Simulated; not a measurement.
# LiRh3(010) (Imm2 bulk, slab 9 Å thick): relaxation and tunnelling images

Aim: relax LiRh3(010) (Imm2 bulk, slab 9 Å thick), then simulate its STM images at several biases.

Program: an electronic-structure code. Level of theory: DFT PBE, scalar-relativistic, plane waves, PAW. These are calculated values, not measurements.

## Step 1: The starting structure

The structure is orthorhombic, space group Pmm2 (No. 25). The conventional cell has a = 2.661 Å, b = 28.589 Å, c = 4.643 Å, α = 90.00°, β = 90.00°, γ = 90.00°. Li (site symmetry m) is surrounded by 7 Rh at 2.57 to 2.72 Å and 2 Li at 2.66 Å. Rh (site symmetry m) is surrounded by 5 Rh at 2.62 to 2.66 Å and 4 Li at 2.63 to 2.72 Å. Around Rh (site symmetry m) lie 3 Li at 2.57 to 2.70 Å and 9 Rh at 2.62 to 2.68 Å. Around Li (site symmetry mm2) lie 10 Rh at 2.57 to 2.72 Å and 2 Li at 2.66 Å. Rh (site symmetry mm2) is surrounded by 8 Rh at 2.62 to 2.66 Å and 4 Li at 2.63 to 2.72 Å.

Structure file:

```
Li Rh
1.0
     2.66060    0.00000    0.00000
     0.00000    4.64348    0.00000
     0.00000    0.00000   28.58940
Li Rh
3 7
Cartesian
  1.3303 2.2637 10.0000
  0.0000 4.5854 14.2947
  1.3303 2.2637 18.5894
  0.0000 4.6349 10.0000
  1.3303 3.7411 12.1004
  0.0000 1.4194 12.1943
  1.3303 2.3132 14.2947
  0.0000 1.4194 16.3951
  1.3303 3.7411 16.4890
  0.0000 4.6349 18.5894
```

Slab cut from the bulk at the bulk's listed lattice constants, lower half held.

## Step 2: Relaxing the atoms

The input, input.yaml:

```yaml
crystal:
  lattice:
    - [2.66059766, 0.0, 0.0]
    - [0.0, 4.64347758, 0.0]
    - [0.0, 0.0, 28.5894022884]
  atoms:
    - { symbol: Li, position: [0.5, 0.48749165, 0.3497799604] }
    - { symbol: Rh, position: [0.0, 0.99815923, 0.3497799604] }
    - { symbol: Rh, position: [0.50000001, 0.80567456, 0.423247569] }
    - { symbol: Rh, position: [0.0, 0.30567456, 0.4265323914] }
    - { symbol: Li, position: [0.0, 0.98749165, 0.5] }
    - { symbol: Rh, position: [0.5, 0.49815923, 0.5] }
    - { symbol: Rh, position: [0.0, 0.30567456, 0.5734676086] }
    - { symbol: Rh, position: [0.5, 0.80567456, 0.576752431] }
    - { symbol: Li, position: [0.5, 0.48749165, 0.6502200396] }
    - { symbol: Rh, position: [0.0, 0.99815923, 0.6502200396] }
basis:
  ecutwfc: 420.0
  fft_grid_basis: typed
kpoints:
  mp_grid: { grid: [10, 6, 1] }
hamiltonian:
  xc: pbe
  pseudopotentials: { kind: paw }
scf:
  occupations: { method: gaussian, width: 0.1 }
output:
  forces: true
  eigenvalues: true
efield:
  axis: 3
  dipole_correction: true
  ramp_width: 0.04
relax:
  adjacent_minimum: "off"
  f_tol: 0.04
  max_steps: 40
  constraints: [{ sites: [0, 1, 2, 3] }]
```

Launch:

```console
dft run input.yaml --threads 1 --pin off --max-ram 2211MiB --backend cpu --events-out ev --progress --plain --runs-dir out
```

Standard output, cut to the lines that bear on the results:

```text
Warning: RAYON_NUM_THREADS=1 ignored (pool sized by the plan → 1); use --threads N
[...]
Pseudopotentials: kind: paw
Pseudopotential: Li, paw, valence charge 3, recommended cutoff 420 eV (normal), Li.paw
Pseudopotential: Rh, paw, valence charge 17, recommended cutoff 420 eV (normal), Rh.paw
Functional definition: PBE
[...]
Crystal: 10 atoms, lattice volume = 353.206 Å³
Basis set: ecut = 420 eV, 6921 PW (Γ), exchange–correlation on 36×64×384 points (8 copies of the dense FFT grid, shifted against one another)
Bands: 77, of which v1, the nominal top of the filled ones, is band 64 counted from 1 (63 counted from 0)
Symmetry: 2 space group operations
k-points: 24 of 60 (time reversal used)
[...]
SCF iter   1: F=—  HF=-45433.278533 eV  |F-HF|=—  |Δ(HF+E_count)|=         —  Δρ=8.32e-3  dr2=3.98e-1  ethr=1.77e-3  p=0.000 e·Å  D=5.42e-14 V/Å  ΔV_dip=-0.00 eV  dr2_dipole=4.91e-8  V_vac-E_F(+/−)=4.14/4.14 eV  ⟨swp⟩=8.6  Hψ=8012  notcnv=0  defer=5
[...]
relax step   1: F+E_penalty+E_count = -45433.27431949 eV  Δ(F+E_penalty+E_count) = +0.000e0 eV  max|allowed force component| = 2.530e-1 eV/Å  Δτ_max = 0.0000 Å  (6 SCF iters, dr2 threshold 4.00e-5 eV, accepted)
[...]
relax step   2: F+E_penalty+E_count = -45433.28937027 eV  Δ(F+E_penalty+E_count) = -1.505e-2 eV  max|allowed force component| = 8.850e-2 eV/Å  Δτ_max = 0.1057 Å  (10 SCF iters, dr2 threshold 4.00e-6 eV, accepted)
[...]
Work function:   Φ+ = 4.2885 eV   Φ− = 4.3237 eV
Levels:          The Fermi level and band energies are counted from a zero that moves with the ramp; work functions are not
[...]
--- Forces (eV/Å), atoms counted from 1 ---
  atom   1  Li     0.00000000     0.07251650    -0.15195369
  atom   2  Rh     0.00000000     0.06244067     0.25698351
  atom   3  Rh     0.00000000     0.01901016    -0.07885446
  atom   4  Rh     0.00000000    -0.16201633    -0.02435328
  atom   5  Li     0.00000000    -0.00190630     0.00518906
  atom   6  Rh     0.00000000    -0.00175060    -0.00481391
  atom   7  Rh     0.00000000     0.02135888     0.00206713
  atom   8  Rh     0.00000000    -0.02176919    -0.00306030
[...]
--- Band table (eV; the first three rows and the last of 24) ---
[...]
--- Relaxed structure (3 steps of the walk, 3 accepted, 0 SCFs on fresh bases) ---
  F+E_penalty+E_count = -45433.29046867 eV   max|allowed force component| = 2.177e-2 eV/Å
  atoms:
    - { symbol: Li, position: [0.49999999999999994, 0.48749165, 0.3497799604] }
    - { symbol: Rh, position: [0.0, 0.99815923, 0.3497799604] }
    - { symbol: Rh, position: [0.5000000000000001, 0.80567456, 0.423247569] }
    - { symbol: Rh, position: [0.0, 0.30567456, 0.4265323914] }
    - { symbol: Li, position: [0.0, 0.9863440781045083, 0.5005581875201709] }
    - { symbol: Rh, position: [0.49999999999999994, 0.4959492323548227, 0.5004429560706232] }
    - { symbol: Rh, position: [0.0, 0.30592401693943044, 0.5743255094243224] }
    - { symbol: Rh, position: [0.49999999999999994, 0.804915222656832, 0.5780083981402123] }
    - { symbol: Li, position: [0.49999999999999994, 0.5021584739758597, 0.6540172151006078] }
    - { symbol: Rh, position: [0.0, 1.0095508608400734, 0.6502997319525519] }
```

Run time: 3.9 min. Hardware: 1 thread of Arm Neoverse V2, shared host; peak memory 0.76 GiB.

Step by step:

| step | E - E(step 1) (eV/cell) | largest force component (eV/Å) |
| --- | --- | --- |
| 1 | 0.0000 | 0.2530 |
| 2 | -0.0151 | 0.0885 |
| 3 | -0.0162 | 0.0218 |

Step 1 is the start.

A dipole layer in the vacuum cancels the field that periodic copies would set up if the slab's two faces differ.

Atoms 1, 2, 3, 4 (counted from 1; the input counts from 0) are held at their places.

Read from this run: work function 4.29 eV (top face), 4.32 eV (bottom face).

## Step 3: Densities by energy window

The windows are in eV from the zero of bias; a denser mesh resolves them.

The input, input.yaml:

```yaml
crystal:
  lattice:
    - [2.66059766, 0.0, 0.0]
    - [0.0, 4.64347758, 0.0]
    - [0.0, 0.0, 28.5894022884]
  atoms:
    - { symbol: Li, position: [0.5, 0.48749165, 0.3497799604] }
    - { symbol: Rh, position: [0.0, 0.99815923, 0.3497799604] }
    - { symbol: Rh, position: [0.5, 0.80567456, 0.423247569] }
    - { symbol: Rh, position: [0.0, 0.30567456, 0.4265323914] }
    - { symbol: Li, position: [0.0, 0.9863440781, 0.5005581875] }
    - { symbol: Rh, position: [0.5, 0.4959492324, 0.5004429561] }
    - { symbol: Rh, position: [0.0, 0.3059240169, 0.5743255094] }
    - { symbol: Rh, position: [0.5, 0.8049152227, 0.5780083981] }
    - { symbol: Li, position: [0.5, 0.502158474, 0.6540172151] }
    - { symbol: Rh, position: [0.0, 1.0095508608, 0.650299732] }
basis:
  ecutwfc: 420.0
  fft_grid_basis: typed
kpoints:
  mp_grid: { grid: [19, 11, 1] }
hamiltonian:
  xc: pbe
  pseudopotentials: { kind: paw }
scf:
  occupations: { method: gaussian, width: 0.1 }
output:
  forces: true
  eigenvalues: true
  band_densities:
    - { e_range: [-2.0, -1.0] }
    - { e_range: [-1.0, -0.5] }
    - { e_range: [-0.5, -0.25] }
    - { e_range: [-0.25, 0.0] }
    - { e_range: [0.0, 0.25] }
    - { e_range: [0.25, 0.5] }
    - { e_range: [0.5, 1.0] }
    - { e_range: [1.0, 1.5] }
  band_residual_tolerance: 1.0e-05
  write_potential: true
  elf: true
  write_density: true
  volumetric_format: npy
efield:
  axis: 3
  dipole_correction: true
  ramp_width: 0.04
checkpoint:
  read: start.run
  write: ck
  compress: false
  write_wavefunctions: false
  write_every: 100000
```

Launch:

```console
dft run input.yaml --threads 1 --pin off --max-ram 2211MiB --backend cpu --events-out ev --progress --plain --runs-dir out
```

Standard output:

```text
Warning: RAYON_NUM_THREADS=1 ignored (pool sized by the plan → 1); use --threads N
Engine: dft, aarch64-unknown-linux-gnu
[... 4 set-up lines as earlier in the session ...]
  parameter kappa = 0.804
  parameter beta = 0.06672455060314922
  exchange = pbe_x(kappa = kappa, mu = beta*pi^2/3)
  correlation = pbe_c(beta = beta)
Crystal: 10 atoms, lattice volume = 353.206 Å³
Basis set: ecut = 420 eV, 6921 PW (Γ), exchange–correlation on 36×64×384 points (8 copies of the dense FFT grid, shifted against one another)
Bands: 77, of which v1, the nominal top of the filled ones, is band 64 counted from 1 (63 counted from 0)
[... 1 set-up line as earlier in the session ...]
Space group: Pm (ITA 6), of the structure as read, at distance tolerance 7.1e-5 Å
k-points: 60 of 209 (time reversal used)
Non-local potential: Li, projectors of the file, l = 0: 3, l = 1: 2, l = 2: 1
Non-local potential: Rh, projectors of the file, l = 0: 3, l = 1: 2, l = 2: 2, l = 3: 1
PAW form: soft (Blöchl's): semilocal exchange-correlation on the pseudo side does not see the compensation charge
PAW one-centre angular grid: Li, 110 points (default); XC on 64 Gauss nodes
PAW one-centre angular grid: Rh, 590 points (default); XC on 64 Gauss nodes
Initial density: read from a saved state, or passed on in memory by an earlier SCF of this step, an earlier step, the calling program or the single point that the run made first
Stability of the state it starts from, as read at its close in the unpolarized treatment: not read negative (Ritz values of 1 − χ₀K, real part plus size of imaginary part, from 1.1 to 1.5, by its mixing steps under the symmetry group of the SCF that read it)
Initial wavefunctions: pseudopotential atomic-orbital guess
Functional: x = pbe(κ = 0.804, μ = 0.2195149727645171), c = pbe(β = 0.06672455060314922)
iter 1 solved again at ethr=1.62e-5 eV; its pass at ethr=3.10e-3 eV (dr2=2.07e-2 eV) is discarded
SCF iter   1: F=—  HF=-45433.267293 eV  |F-HF|=—  |Δ(HF+E_count)|=         —  Δρ=1.83e-3  dr2=1.16e-2  ethr=1.62e-5  p=0.002 e·Å  D=1.27e-3 V/Å  ΔV_dip=-0.04 eV  dr2_dipole=1.73e-5  V_vac-E_F(+/−)=4.29/4.33 eV  ⟨swp⟩=3.1  Hψ=30208  notcnv=0
efield: sawtooth ramp at fractional position 0.9800 (handed on by an earlier solve), width 0.0400; the density the first Hamiltonian is built on has a dipole p = 0.002 e·Å; the dipole correction subtracts the counter field D = 1.27e-3 V/Å, which shifts the + side's vacuum level by -0.04 eV against the − side's; the planar-averaged density in the ramp window peaks in size at 6.2e-7 e/Å³
preconditioner: auto → LDOS  [metal: Δε(μ)=0.002 eV  Ē_g=5.007 eV  σ=0.100 eV  W_gap=0.01  n_scr=54 (ndim 8)  ℏωp=16.1 eV  f_vac=0.584  D(μ)=10.38/eV (n_scr^D=54)  β→1.0]
SCF iter   2: F=—  HF=-45433.266375 eV  |F-HF|=—  |Δ(HF+E_count)|=   9.17e-4  Δρ=1.03e-3  dr2=3.64e-3  ethr=9.09e-6  p=0.002 e·Å  D=1.27e-3 V/Å  ΔV_dip=-0.04 eV  dr2_dipole=5.24e-6  V_vac-E_F(+/−)=4.30/4.34 eV  ⟨swp⟩=1.4  Hψ=4655  notcnv=0
SCF iter   3: F=—  HF=-45433.266239 eV  |F-HF|=—  |Δ(HF+E_count)|=   1.36e-4  Δρ=3.42e-4  dr2=3.28e-4  ethr=2.84e-6  p=0.002 e·Å  D=1.25e-3 V/Å  ΔV_dip=-0.04 eV  dr2_dipole=9.32e-8  V_vac-E_F(+/−)=4.29/4.33 eV  ⟨swp⟩=1.1  Hψ=4745  notcnv=0
SCF iter   4: F=—  HF=-45433.266290 eV  |F-HF|=—  |Δ(HF+E_count)|=   5.08e-5  Δρ=1.23e-4  dr2=1.16e-4  ethr=2.56e-7  p=0.002 e·Å  D=1.26e-3 V/Å  ΔV_dip=-0.04 eV  dr2_dipole=2.51e-8  V_vac-E_F(+/−)=4.30/4.33 eV  ⟨swp⟩=2.0  Hψ=5424  notcnv=0
SCF iter   5: F=—  HF=-45433.266299 eV  |F-HF|=—  |Δ(HF+E_count)|=   8.68e-6  Δρ=4.15e-5  dr2=1.49e-5  ethr=9.06e-8  p=0.002 e·Å  D=1.25e-3 V/Å  ΔV_dip=-0.04 eV  dr2_dipole=1.77e-10  V_vac-E_F(+/−)=4.30/4.33 eV  ⟨swp⟩=1.1  Hψ=4668  notcnv=0
SCF iter   6: F=—  HF=-45433.266570 eV  |F-HF|=—  |Δ(HF+E_count)|=   2.71e-4  Δρ=9.06e-6  dr2=9.42e-7  ethr=1.17e-8  p=0.002 e·Å  D=1.26e-3 V/Å  ΔV_dip=-0.04 eV  dr2_dipole=1.16e-8  V_vac-E_F(+/−)=4.30/4.33 eV  ⟨swp⟩=2.1  Hψ=6275  notcnv=0
SCF iter   7: F=-45433.266571 eV  HF=-45433.266570 eV  |F-HF|=2.90e-7  |Δ(HF+E_count)|=   5.29e-7  Δρ=3.52e-6  dr2=7.25e-8  ethr=7.81e-11  p=0.002 e·Å  D=1.26e-3 V/Å  ΔV_dip=-0.04 eV  dr2_dipole=8.02e-10  V_vac-E_F(+/−)=4.30/4.33 eV  ⟨swp⟩=21.3  Hψ=42479  notcnv=0
SCF 1 converged in 7 iterations: F = -45433.266571 eV  dr2 = 7.25e-8
NSCF: frozen V_eff on 31 k-points
efield: sawtooth ramp at fractional position 0.9800 (kept from the solve that this one continues, or follows in the run), width 0.0400; the density the first Hamiltonian is built on has a dipole p = 0.002 e·Å; the dipole correction subtracts the counter field D = 1.26e-3 V/Å, which shifts the + side's vacuum level by -0.04 eV against the − side's; the planar-averaged density in the ramp window peaks in size at 5.9e-7 e/Å³
WARN: The output density's exchange-correlation potential varies sharply where the density is thin. Do not read a vacuum level from v_tot or v_xc, or from such a field of the output density. On a cell that repeats whose density bears no net charge and no dipole along the vacuum's axis use v_es (v_loc + v_h of the components); under efield.dipole_correction with no amplitude use v_es + v_field, which holds any external_charges[].barrier, or the levels of the report's work_function block, which leave it out; under a non-zero efield.amplitude the vacuum is tilted and has no level; on a cell that repeats and bears such a dipole with no correction it is tilted too, and efield.dipole_correction with no amplitude gives each side of its ramp a level where efield: is served; in a cell that repeats whose density bears a net charge (total_charge, or a fill off its count) it is curved and has none; of a slab under crystal.periodic whose density bears no net charge use v_es, which has a level on each side, short of where the two are joined; of another it falls or rises all the way out and has none; of a slab beside external_charges read slab_vacuum_level instead, which it has where they leave it neutral. The grid or the basis barely resolves most such structure, and the values can differ between equally converged runs; as a rule a tighter scf.convergence.dr2_threshold does not remove it. Where the density itself ripples (under the LDA too) a higher basis.ecutwfc lessens it. The files hold the spikes' plane waves up to the density's cutoff. Files: v_tot_of_output_density and the like, and their columns of v_z.tsv (output.write_potential); v_xc_of_output_density and the like, and their columns of v_comp_z.tsv (output.write_potential_components). Measured: with its Gaussian average of σ = 0.25 Å subtracted twice, the exchange-correlation potential is over 0.1 eV at 5 of the grid points where the equally averaged density (valence and model cores) is under 1e-3 e/Å³, and 0.141 eV at the most among them, at an averaged density of 3.9e-9 e/Å³. The input density's (outcome.potential() and, of a run that writes arrays, v_tot and v_xc) is over 0.1 eV, so measured, at 2227 points of its own thin density, 0.243 eV at the most. See output.write_potential in the manual, Limitations
SCF converged after 7 iterations
Free energy (F): -45433.266571 eV
Harris-Foulkes:  -45433.266570 eV  (|F-HF|=2.90e-7)
Internal energy: -45433.214318 eV  (E = F + TS)
E sigma→0 (E₀):  -45433.240444 eV
Entropy (-TS):   -0.052253 eV (-5.225 meV/atom)
Fermi energy:    3.597612 eV
Dipole field:    D = 0.001285 V/Å  (p = 0.002508 e·Å, saw-weighted, corrected)
Work function:   Φ+ = 4.2957 eV   Φ− = 4.3325 eV
Levels:          The Fermi level and band energies are counted from a zero that moves with the ramp; work functions are not
--- Per-component energies (eV) ---
  E_band       = -3008.188840
  E_kinetic    = 4081.685839
  E_local      = -255048.248141  (includes V_loc(G=0)·N_el)
  E_nonlocal   = 2392.443364
  E_hartree    = 124747.865009
  E_xc         = -1582.615696
  E_vxc        = -1987.224145  (∫ρ·V_xc dr)
  E_paw        = -25175.679859  (= ΣΔE_a)
  E_vpaw       = -1942.580961  (= ΣTr[D̂ρ^β])
  E_aug_tail   = 0.006044  (compensation charges beyond the density's cutoff)
  E_efield     = 0.000002  (sawtooth field / dipole correction)
  E_vefield    = -0.002123  (∫n·V_field dr)
  E_ewald      = 105151.329122
  E_smearing   = -0.052253  (= −TS)
  E_closure    = 0.000000  (closes the sum)
  Σ components = -45433.266571   (vs F -45433.266571, Δ=0.00e0)
--- Forces (eV/Å), atoms counted from 1 ---
  atom   1  Li     0.00000000     0.07295495    -0.15573482
  atom   2  Rh     0.00000000     0.06399829     0.25383157
  atom   3  Rh     0.00000000     0.01623498    -0.08599572
  atom   4  Rh     0.00000000    -0.14166170    -0.01824714
  atom   5  Li     0.00000000    -0.00662098     0.00502886
  atom   6  Rh     0.00000000    -0.03658144    -0.00621931
  atom   7  Rh     0.00000000     0.04323468    -0.00298094
  atom   8  Rh     0.00000000    -0.02595202     0.00559562
  atom   9  Li     0.00000000     0.00068334     0.00230378
  atom  10  Rh     0.00000000     0.01369110     0.00238983
  max |Σ_I F_I| component: 2.83e-5 eV/Å
--- Band table (eV; the first three rows and the last of 60) ---
  k-point 0: bands = ["-74.8977", "-74.8798", "-74.7746", "-74.7679", "-74.7092", "-74.2180", "-74.1919", "-43.2002", "-43.1070", "-42.8044", "-42.7345", "-42.6792", "-42.6627", "-42.6610", "-42.6269", "-42.5218", "-42.5114", "-42.5049", "-42.4384", "-42.3885", "-42.3506", "-42.3178", "-42.1259", "-42.1059", "-42.0231", "-42.0033", "-41.9422", "-41.9152", "-41.7849", "-41.6824", "-41.0420", "-3.1370", "-2.5664", "-1.8258", "-1.7080", "-1.2814", "-1.0585", "-0.9732", "-0.6747", "-0.6360", "-0.0001", "0.2035", "0.4558", "0.6036", "0.8296", "0.9164", "0.9446", "1.1008", "1.2600", "1.6039", "1.7853", "1.9295", "2.2134", "2.2197", "2.4238", "2.4708", "2.5379", "2.6665", "2.8946", "3.0869", "3.3654", "3.4215", "3.6106", "3.8029", "3.9379", "4.0367", "4.0727", "4.2275", "4.3352", "4.6183", "4.6628", "4.6715", "5.7262", "5.7690", "6.1318", "7.1275", "7.6906"]
  k-point 1: bands = ["-74.8967", "-74.8785", "-74.7761", "-74.7691", "-74.7089", "-74.2180", "-74.1919", "-43.1915", "-43.0969", "-42.8045", "-42.7380", "-42.6769", "-42.6656", "-42.6602", "-42.6248", "-42.5176", "-42.5140", "-42.5073", "-42.4382", "-42.3956", "-42.3595", "-42.3217", "-42.1253", "-42.1058", "-42.0230", "-42.0033", "-41.9455", "-41.9175", "-41.7815", "-41.6799", "-41.0415", "-3.0727", "-2.4964", "-1.8005", "-1.6810", "-1.2694", "-1.0171", "-0.9611", "-0.6896", "-0.6036", "0.0028", "0.2214", "0.4715", "0.5946", "0.8710", "0.8910", "0.9209", "1.1508", "1.2204", "1.5494", "1.7183", "1.9506", "2.2207", "2.2522", "2.3852", "2.4756", "2.5166", "2.6000", "2.8753", "3.0799", "3.3639", "3.4144", "3.4399", "3.7967", "3.8630", "4.0332", "4.2055", "4.2219", "4.3339", "4.5854", "4.5986", "4.9617", "5.3292", "5.5519", "5.7791", "7.2032", "7.7478"]
  k-point 2: bands = ["-74.8937", "-74.8749", "-74.7801", "-74.7723", "-74.7084", "-74.2180", "-74.1919", "-43.1666", "-43.0678", "-42.8075", "-42.7486", "-42.6742", "-42.6705", "-42.6531", "-42.6187", "-42.5215", "-42.5142", "-42.5078", "-42.4379", "-42.4166", "-42.3841", "-42.3312", "-42.1237", "-42.1053", "-42.0230", "-42.0032", "-41.9536", "-41.9235", "-41.7729", "-41.6735", "-41.0402", "-2.8878", "-2.2963", "-1.7292", "-1.6035", "-1.2352", "-0.9291", "-0.8956", "-0.7299", "-0.5123", "0.0101", "0.2700", "0.5044", "0.5702", "0.8262", "0.8612", "0.9888", "1.1221", "1.2962", "1.4007", "1.5953", "2.0131", "2.1566", "2.2256", "2.2670", "2.4591", "2.4899", "2.5018", "2.8218", "3.1105", "3.2630", "3.3553", "3.3944", "3.6460", "3.7763", "4.0092", "4.1764", "4.3199", "4.4009", "4.4204", "4.4966", "4.5447", "4.9447", "5.4288", "5.5541", "7.0985", "7.9189"]
  k-point 59: bands = ["-74.8356", "-74.8138", "-74.7526", "-74.7401", "-74.6701", "-74.1755", "-74.1493", "-43.1950", "-43.1341", "-43.1256", "-43.1016", "-42.9366", "-42.7641", "-42.7496", "-42.7391", "-42.6843", "-42.6275", "-42.4944", "-42.4769", "-42.4717", "-42.4678", "-42.3864", "-42.3428", "-42.3013", "-42.1161", "-42.0956", "-41.9050", "-41.8761", "-41.7584", "-41.6562", "-41.0148", "-2.0967", "-2.0071", "-1.7116", "-1.6348", "-0.9888", "-0.9588", "-0.8262", "-0.8086", "-0.1843", "-0.0490", "-0.0346", "-0.0139", "0.7452", "0.8472", "1.2998", "1.6864", "1.7816", "1.9181", "2.0995", "2.2181", "2.4364", "2.6350", "2.7763", "2.7904", "2.9008", "3.2159", "3.3265", "3.6112", "3.6991", "4.0125", "4.4252", "4.5637", "4.5857", "4.6164", "4.6221", "5.5682", "5.7992", "5.8313", "5.9533", "6.3902", "6.5354", "7.5986", "7.8285", "8.6116", "8.7125", "10.4834"]
--- Band densities, each state counted as filled ---
  window                                       electrons  max residual (eV)  cut levels
  e_range: [-2, -1]                            14.296651             3.5e-9           0
  e_range: [-1, -0.5]                           8.124402             3.5e-9           0
  e_range: [-0.5, -0.25]                        3.215311             3.3e-9           0
  e_range: [-0.25, 0]                           2.660287             4.5e-9           0
  e_range: [0, 0.25]                            2.354067             4.9e-6           0
  e_range: [0.25, 0.5]                          2.038278             3.4e-6           0
  e_range: [0.5, 1]                             4.880383             3.4e-6           0
  e_range: [1, 1.5]                             1.617225             4.6e-6           0
```

It took 6.3 min on 1 thread of Arm Neoverse V2, shared host; peak memory 1.2 GiB.

This gives work function 4.30 eV (top face), 4.33 eV (bottom face).

band_densities.tsv:

```
# window	n_electrons	max_residual_ev	n_cut_levels
# fermi_ev = 3.597612
# range_zeros_ev = 3.597612
# range_zeros_ev: from where a range's energies are measured, in spin up and in spin down where the run solves two channels
e_range_-2_-1	14.296651	3.501e-9	0
e_range_-1_-0.5	8.124402	3.482e-9	0
e_range_-0.5_-0.25	3.215311	3.292e-9	0
e_range_-0.25_0	2.660287	4.545e-9	0
e_range_0_0.25	2.354067	4.905e-6	0
e_range_0.25_0.5	2.038278	3.356e-6	0
e_range_0.5_1	4.880383	3.417e-6	0
e_range_1_1.5	1.617225	4.587e-6	0
```

[end of part 1 of 2]
